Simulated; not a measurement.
HfTaN2, 4 atoms in the cell. Symmetry: R-3m, No. 166, trigonal system. The conventional cell has a = 3.173 Å, b = 3.173 Å, c = 15.403 Å, α = 90.00°, β = 90.00°, γ = 120.00°. Ta (site symmetry -3m) has 6 N at 2.24 Å as nearest neighbours. Around Hf (site symmetry -3m) lie 6 N at 2.23 Å. N (site symmetry 3m) has 3 Hf at 2.23 Å and 3 Ta at 2.24 Å as nearest neighbours. The cell comes from a database or a generator and needn't be the stable form of this composition.

| Property | Result |
| --- | --- |
| Program | unnamed code |
| Task | density of states |
| Functional | PBEsol |
| Potentials or basis | all-electron PAW datasets made for the crystal |
| Cutoff | 460 eV (chosen from the basis error) |
| k mesh | 10 × 10 × 10 |
| Occupations | fermi-dirac, width 0.05 eV |
| Spin | no spin polarisation |

Potentials or basis: all-electron PAW datasets made for the crystal.

Run with:

```sh
$ dft run input.yaml --threads 2 --pin off --max-ram 8192MiB --backend cpu --events-out ev --progress --plain --runs-dir out
```

Hardware: 2 threads of Arm Neoverse V2, with other jobs on the host.

Question: How long does it take, and how much memory?

Answer: Run time: 44 s on 2 threads of Arm Neoverse V2, with other jobs on the host, peak memory 1.6 GiB. Counts: scf iterations 12, plane waves 1031, k points 116, bands 43.
